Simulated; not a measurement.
# HgPd: single points about a listed cell, part 2 of 2

How do energy, forces, pressure and gap of HgPd change under moves of single atoms, random distortions, further strains and shifts, distortions that keep the symmetry, other functionals? Each case is one self-consistent run.

DFT PBE, scalar-relativistic, plane waves, PAW.

**6. A distortion of lower symmetry**

The change: strain xx, yy, zz, yz, xz, xy = -1.8, -1.8, -0.3, +0.0, +0.0, +0.0 %; atoms moved by 0.03 Å root mean square, at most 0.03 Å.

Input file input.yaml:

```yaml
crystal:
  lattice:
    - [2.9764435952, 0.0, 0.0]
    - [0.0, 2.9764435952, 0.0]
    - [0.0, 0.0, 3.68217928]
  atoms:
    - { symbol: Hg, position: [0.0, 0.0, 0.0081256771] }
    - { symbol: Pd, position: [0.5, 0.5, 0.4918743229] }
basis:
  ecutwfc: 420
kpoints:
  mp_grid: { grid: [12, 12, 10] }
hamiltonian:
  xc: pbe
scf:
  occupations: { method: gaussian, width: 0.1 }
output:
  forces: true
  stress: true
  eigenvalues: true
```

Started as:

```sh
$ dft run input.yaml --threads 1 --pin off --max-ram 1331MiB --backend cpu --events-out ev --progress --plain --runs-dir out
```

Standard output, cut to the lines that bear on the results:

```text
Warning: RAYON_NUM_THREADS=1 ignored (pool sized by the plan → 1); use --threads N
[...]
Pseudopotentials: kind: paw
Pseudopotential: Hg, paw, valence charge 20, recommended cutoff 420 eV (normal), Hg.paw
Pseudopotential: Pd, paw, valence charge 18, recommended cutoff 420 eV (normal), Pd.paw
Functional definition: PBE
[...]
Crystal: 2 atoms, lattice volume = 32.621 Å³
Basis set: ecut = 420 eV, 617 PW (Γ), exchange–correlation on 40×40×50 points (8 copies of the dense FFT grid, shifted against one another)
Bands: 23, of which v1, the nominal top of the filled ones, is band 19 counted from 1 (18 counted from 0)
Symmetry: 8 space group operations
Space group: P4mm (ITA 99), of the structure as read, at distance tolerance 3.2e-5 Å
k-points: 168 of 1440 (time reversal used)
[...]
SCF iter   1: F=—  HF=-20786.499810 eV  |F-HF|=—  |Δ(HF+E_count)|=         —  Δρ=3.68e-3  dr2=2.02e-3  ethr=1.77e-3  ⟨swp⟩=5.0  Hψ=15229  notcnv=0
[...]
SCF iter   6: F=-20786.500845 eV  HF=-20786.500845 eV  |F-HF|=4.42e-9  |Δ(HF+E_count)|=   2.30e-7  Δρ=1.01e-5  dr2=2.89e-8  ethr=2.63e-10  ⟨swp⟩=3.2  Hψ=14296  notcnv=0
[...]
SCF converged after 6 iterations
Free energy (F): -20786.500845 eV
[...]
E sigma→0 (E₀):  -20786.500114 eV
Entropy (-TS):   -0.001463 eV (-0.731 meV/atom)
Fermi energy:    20.830140 eV
[...]
--- Forces (eV/Å), atoms counted from 1 ---
  atom   1  Hg    -0.00000000     0.00000000    -0.57117122
  atom   2  Pd     0.00000000     0.00000000     0.57116657
[...]
--- Stress (GPa, compression-positive) ---
       15.533846       0.000000       0.000000
        0.000000      15.533846       0.000000
        0.000000       0.000000      15.243380
  P = ⅓ Tr σ = 15.4370 GPa (154.370 kbar)
--- Band table (eV; the first three rows and the last of 168) ---
  k-point 0: bands = ["-94.5573", "-63.5543", "-42.9984", "-42.9984", "-42.9922", "-29.3498", "-29.2572", "-29.2572", "10.6793", "11.8838", "12.2096", "13.6221", "13.6221", "14.1767", "17.2030", "17.8900", "19.2055", "19.2055", "19.3495", "23.2799", "29.1449", "29.1449", "29.4374"]
[...]
```

Run time: 11 s. Hardware: 1 thread of an Arm CPU, shared host; peak memory 0.39 GiB.

Sizes of the forces (eV/Å): Hg1 0.57, Pd2 0.57.

**7. Random moves and strain, cell strained**

Against the listed cell: strain xx, yy, zz, yz, xz, xy = -4.4, -3.4, -2.5, -0.4, -0.8, +0.6 %; atoms moved by 0.06 Å root mean square, at most 0.06 Å.

Input file input.yaml:

```yaml
crystal:
  lattice:
    - [2.8958165577, 0.0186039087, -0.0239669247]
    - [0.0186039087, 2.9279340548, -0.0110896264]
    - [-0.02920372, -0.01351272, 3.60021688]
  atoms:
    - { symbol: Hg, position: [0.001953826, -0.0189969971, -0.0042984832] }
    - { symbol: Pd, position: [0.498046174, 0.5189969971, 0.5042984832] }
basis:
  ecutwfc: 420
kpoints:
  mp_grid: { grid: [12, 12, 10] }
hamiltonian:
  xc: pbe
scf:
  occupations: { method: gaussian, width: 0.1 }
output:
  forces: true
  stress: true
  eigenvalues: true
```

Started as:

```sh
$ dft run input.yaml --threads 1 --pin off --max-ram 1331MiB --backend cpu --events-out ev --progress --plain --runs-dir out
```

Standard output, cut to the lines that bear on the results:

```text
Warning: RAYON_NUM_THREADS=1 ignored (pool sized by the plan → 1); use --threads N
[...]
[... 4 set-up lines as earlier in the session ...]
[...]
Crystal: 2 atoms, lattice volume = 30.522 Å³
Basis set: ecut = 420 eV, 591 PW (Γ), exchange–correlation on 40×40×50 points (8 copies of the dense FFT grid, shifted against one another)
Bands: 23, of which v1, the nominal top of the filled ones, is band 19 counted from 1 (18 counted from 0)
[... 1 set-up line as earlier in the session ...]
Space group: P1 (ITA 1), of the structure as read, at distance tolerance 3.1e-5 Å
k-points: 724 of 1440 (time reversal used)
[...]
SCF iter   1: F=—  HF=-20786.163106 eV  |F-HF|=—  |Δ(HF+E_count)|=         —  Δρ=3.99e-3  dr2=1.61e-3  ethr=1.77e-3  ⟨swp⟩=5.0  Hψ=65164  notcnv=0
[...]
SCF iter   6: F=-20786.164315 eV  HF=-20786.164315 eV  |F-HF|=6.15e-9  |Δ(HF+E_count)|=   2.21e-7  Δρ=1.14e-5  dr2=3.32e-8  ethr=2.63e-10  ⟨swp⟩=3.1  Hψ=60563  notcnv=0
[...]
SCF converged after 6 iterations
Free energy (F): -20786.164315 eV
[...]
E sigma→0 (E₀):  -20786.163520 eV
Entropy (-TS):   -0.001588 eV (-0.794 meV/atom)
Fermi energy:    22.673976 eV
[...]
--- Forces (eV/Å), atoms counted from 1 ---
  atom   1  Hg    -0.09768720     0.84990530     0.44230821
  atom   2  Pd     0.09768749    -0.84989998    -0.44230544
[...]
--- Stress (GPa, compression-positive) ---
       32.856983      -1.012089       2.054235
       -1.012089      30.079728       1.568046
        2.054234       1.568046      32.635229
  P = ⅓ Tr σ = 31.8573 GPa (318.573 kbar)
--- Band table (eV; the first three rows and the last of 724) ---
  k-point 0: bands = ["-92.9226", "-61.9140", "-41.3703", "-41.3674", "-41.3617", "-27.7273", "-27.6141", "-27.6057", "11.8783", "13.2306", "13.5413", "15.1369", "15.2237", "15.8580", "18.7089", "19.5415", "20.9160", "21.0147", "21.0940", "25.0977", "31.1124", "31.4003", "32.0239"]
[...]
```

Wall time 44 s (1 thread of an Arm CPU, shared host); peak memory 0.7 GiB.

**8. Functional and cell changed: r2SCAN**

Against the listed cell: strain xx, yy, zz, yz, xz, xy = +2.1, +2.1, -3.9, +0.0, +0.0, +0.0 %.

Input file input.yaml:

```yaml
crystal:
  lattice:
    - [3.0939148559, 0.0, 0.0]
    - [0.0, 3.0939148559, 0.0]
    - [0.0, 0.0, 3.54841812]
  atoms:
    - { symbol: Hg, position: [0.0, 0.0, 0.0] }
    - { symbol: Pd, position: [0.5, 0.5, 0.5] }
basis:
  ecutwfc: 500
kpoints:
  mp_grid: { grid: [14, 14, 12] }
hamiltonian:
  xc: r2scan
scf:
  occupations: { method: gaussian, width: 0.1 }
output:
  forces: true
  stress: true
  eigenvalues: true
  populations: true
```

Started as:

```sh
$ dft run input.yaml --threads 1 --pin off --max-ram 1331MiB --backend cpu --events-out ev --progress --plain --runs-dir out
```

Standard output, cut to the lines that bear on the results:

```text
Warning: RAYON_NUM_THREADS=1 ignored (pool sized by the plan → 1); use --threads N
[...]
[... 4 set-up lines as earlier in the session ...]
[...]
Crystal: 2 atoms, lattice volume = 33.967 Å³
Basis set: ecut = 500 eV, 829 PW (Γ), exchange–correlation on 96×96×108 points (64 copies of the dense FFT grid, shifted against one another)
Bands: 23, of which v1, the nominal top of the filled ones, is band 19 counted from 1 (18 counted from 0)
[... 2 set-up lines as earlier in the session ...]
k-points: 252 of 2352
[...]
SCF iter   1: F=—  HF=-20814.005659 eV  |F-HF|=—  |Δ(HF+E_count)|=         —  Δρ=1.49e-2  dr2=6.18e-2  dr2_τ=1.79e-2  ethr=1.77e-3  ⟨swp⟩=5.1  Hψ=23352  notcnv=0
[...]
SCF iter   7: F=-20814.002531 eV  HF=-20814.002531 eV  |F-HF|=5.06e-8  |Δ(HF+E_count)|=   8.48e-7  Δρ=1.14e-5  dr2=3.51e-8  dr2_τ=1.45e-9  ethr=2.63e-10  ⟨swp⟩=5.6  Hψ=23430  notcnv=0
[...]
SCF converged after 7 iterations
Free energy (F): -20814.002531 eV
[...]
E sigma→0 (E₀):  -20814.001451 eV
Entropy (-TS):   -0.002159 eV (-1.080 meV/atom)
Fermi energy:    19.666017 eV
[...]
--- Forces (eV/Å), atoms counted from 1 ---
  atom   1  Hg    -0.00000000     0.00000000     0.00000000
  atom   2  Pd     0.00000000    -0.00000000     0.00000000
[...]
--- Stress (GPa, compression-positive) ---
        3.742712       0.000000       0.000000
        0.000000       3.742712       0.000000
        0.000000       0.000000       5.023634
  P = ⅓ Tr σ = 4.1697 GPa (41.697 kbar)
--- Band table (eV; the first three rows and the last of 252) ---
[... band rows left out ...]
[...]
--- Löwdin populations: 2 sites ---
  site symbol       q [e]
     0     Hg     19.5379
     1     Pd     17.6353
  spilling = 0.021758 (of n_electrons = 38.000000)
```

It took 29 s on 1 thread of an Arm CPU, shared host; peak memory 0.51 GiB.

Per atom:

```csv
atom,Löwdin electrons
Hg1,19.54
Pd2,17.64
```

The Löwdin counts miss 0.83 of the 38 electrons, which the atomic orbitals do not span, so they are no charges.

**9. A change within the space group**

What differs from the listed cell: strain xx, yy, zz, yz, xz, xy = -4.3, -4.3, -2.8, +0.0, +0.0, +0.0 %.

Input file input.yaml:

```yaml
crystal:
  lattice:
    - [2.9008159794, 0.0, 0.0]
    - [0.0, 2.9008159794, 0.0]
    - [0.0, 0.0, 3.59002696]
  atoms:
    - { symbol: Hg, position: [0.0, 0.0, 0.0] }
    - { symbol: Pd, position: [0.5, 0.5, 0.5] }
basis:
  ecutwfc: 420
kpoints:
  mp_grid: { grid: [14, 14, 12] }
hamiltonian:
  xc: pbe
scf:
  occupations: { method: gaussian, width: 0.1 }
output:
  forces: true
  stress: true
  eigenvalues: true
```

Started as:

```sh
$ dft run input.yaml --threads 1 --pin off --max-ram 1331MiB --backend cpu --events-out ev --progress --plain --runs-dir out
```

Standard output, cut to the lines that bear on the results:

```text
Warning: RAYON_NUM_THREADS=1 ignored (pool sized by the plan → 1); use --threads N
[...]
[... 4 set-up lines as earlier in the session ...]
[...]
Crystal: 2 atoms, lattice volume = 30.209 Å³
Basis set: ecut = 420 eV, 591 PW (Γ), exchange–correlation on 40×40×48 points (8 copies of the dense FFT grid, shifted against one another)
Bands: 23, of which v1, the nominal top of the filled ones, is band 19 counted from 1 (18 counted from 0)
[... 1 set-up line as earlier in the session ...]
Space group: P4/mmm (ITA 123), of the structure as read, at distance tolerance 3.1e-5 Å
k-points: 252 of 2352
[...]
SCF iter   1: F=—  HF=-20786.159475 eV  |F-HF|=—  |Δ(HF+E_count)|=         —  Δρ=4.23e-3  dr2=1.93e-3  ethr=1.77e-3  ⟨swp⟩=5.0  Hψ=22784  notcnv=0
[...]
SCF iter   6: F=-20786.160457 eV  HF=-20786.160457 eV  |F-HF|=4.80e-9  |Δ(HF+E_count)|=   2.27e-7  Δρ=1.10e-5  dr2=2.93e-8  ethr=2.63e-10  ⟨swp⟩=3.3  Hψ=21178  notcnv=0
[...]
SCF converged after 6 iterations
Free energy (F): -20786.160457 eV
[...]
E sigma→0 (E₀):  -20786.159600 eV
Entropy (-TS):   -0.001714 eV (-0.857 meV/atom)
Fermi energy:    22.932556 eV
[...]
--- Forces (eV/Å), atoms counted from 1 ---
  atom   1  Hg    -0.00000000     0.00000000     0.00000000
  atom   2  Pd     0.00000000    -0.00000000    -0.00000000
[...]
--- Stress (GPa, compression-positive) ---
       33.447450      -0.000000      -0.000000
       -0.000000      33.447450      -0.000000
       -0.000000      -0.000000      33.762324
  P = ⅓ Tr σ = 33.5524 GPa (335.524 kbar)
--- Band table (eV; the first three rows and the last of 252) ---
  k-point 0: bands = ["-92.6575", "-61.6524", "-41.1022", "-41.1005", "-41.1005", "-27.4629", "-27.3474", "-27.3474", "12.0711", "13.4465", "13.7628", "15.4454", "15.4454", "16.1292", "18.9675", "19.8206", "21.2675", "21.2675", "21.3817", "25.3572", "31.5314", "31.5314", "32.4296"]
[...]
```

Run time: 8.1 s. Hardware: 1 thread of an Arm CPU, shared host; peak memory 0.4 GiB.

**10. Results**

What follows sums up all 2 parts.

| step | case | energy (meV/atom) | pressure (GPa) | largest force (eV/Å) | gap on the mesh (eV) |
| --- | --- | --- | --- | --- | --- |
| 2 | another functional, on a distorted cell: r2SCAN | n/a | -9.9 | 0.00 | 0.00 |
| 3 | a change within the space group | +0.0 | 11.4 | 0.00 | 0.00 |
| 4 | a single atom displaced | +38.1* | 10.7 | 1.02 | 0.00 |
| 5 | a single atom displaced | +16.0* | 9.7 | 1.01 | 0.00 |
| 6 | a distortion of lower symmetry | +34.2* | 15.4 | 0.57 | 0.00 |
| 7 | random moves and strain, cell strained | +202.5* | 31.9 | 0.96 | 0.00 |
| 8 | functional and cell changed: r2SCAN | n/a | 4.2 | 0.00 | 0.00 |
| 9 | a change within the space group | +204.4 | 33.6 | 0.00 | 0.00 |

Energies are counted from step 3, with the smearing taken to zero; a star marks another k mesh, which can shift energies by itself, so starred rows don't rank against the others. Other atoms or functionals have another zero of energy (n/a). A gap of 0.00 means none on the mesh at this level.

Among the distorted cells of the listed formula and level the largest force, 1.02 eV/Å, comes in step 4, shared by 2 atoms. The distorted cells of the listed formula and level show no gap on the mesh. The runs treat Hg without spin-orbit coupling.
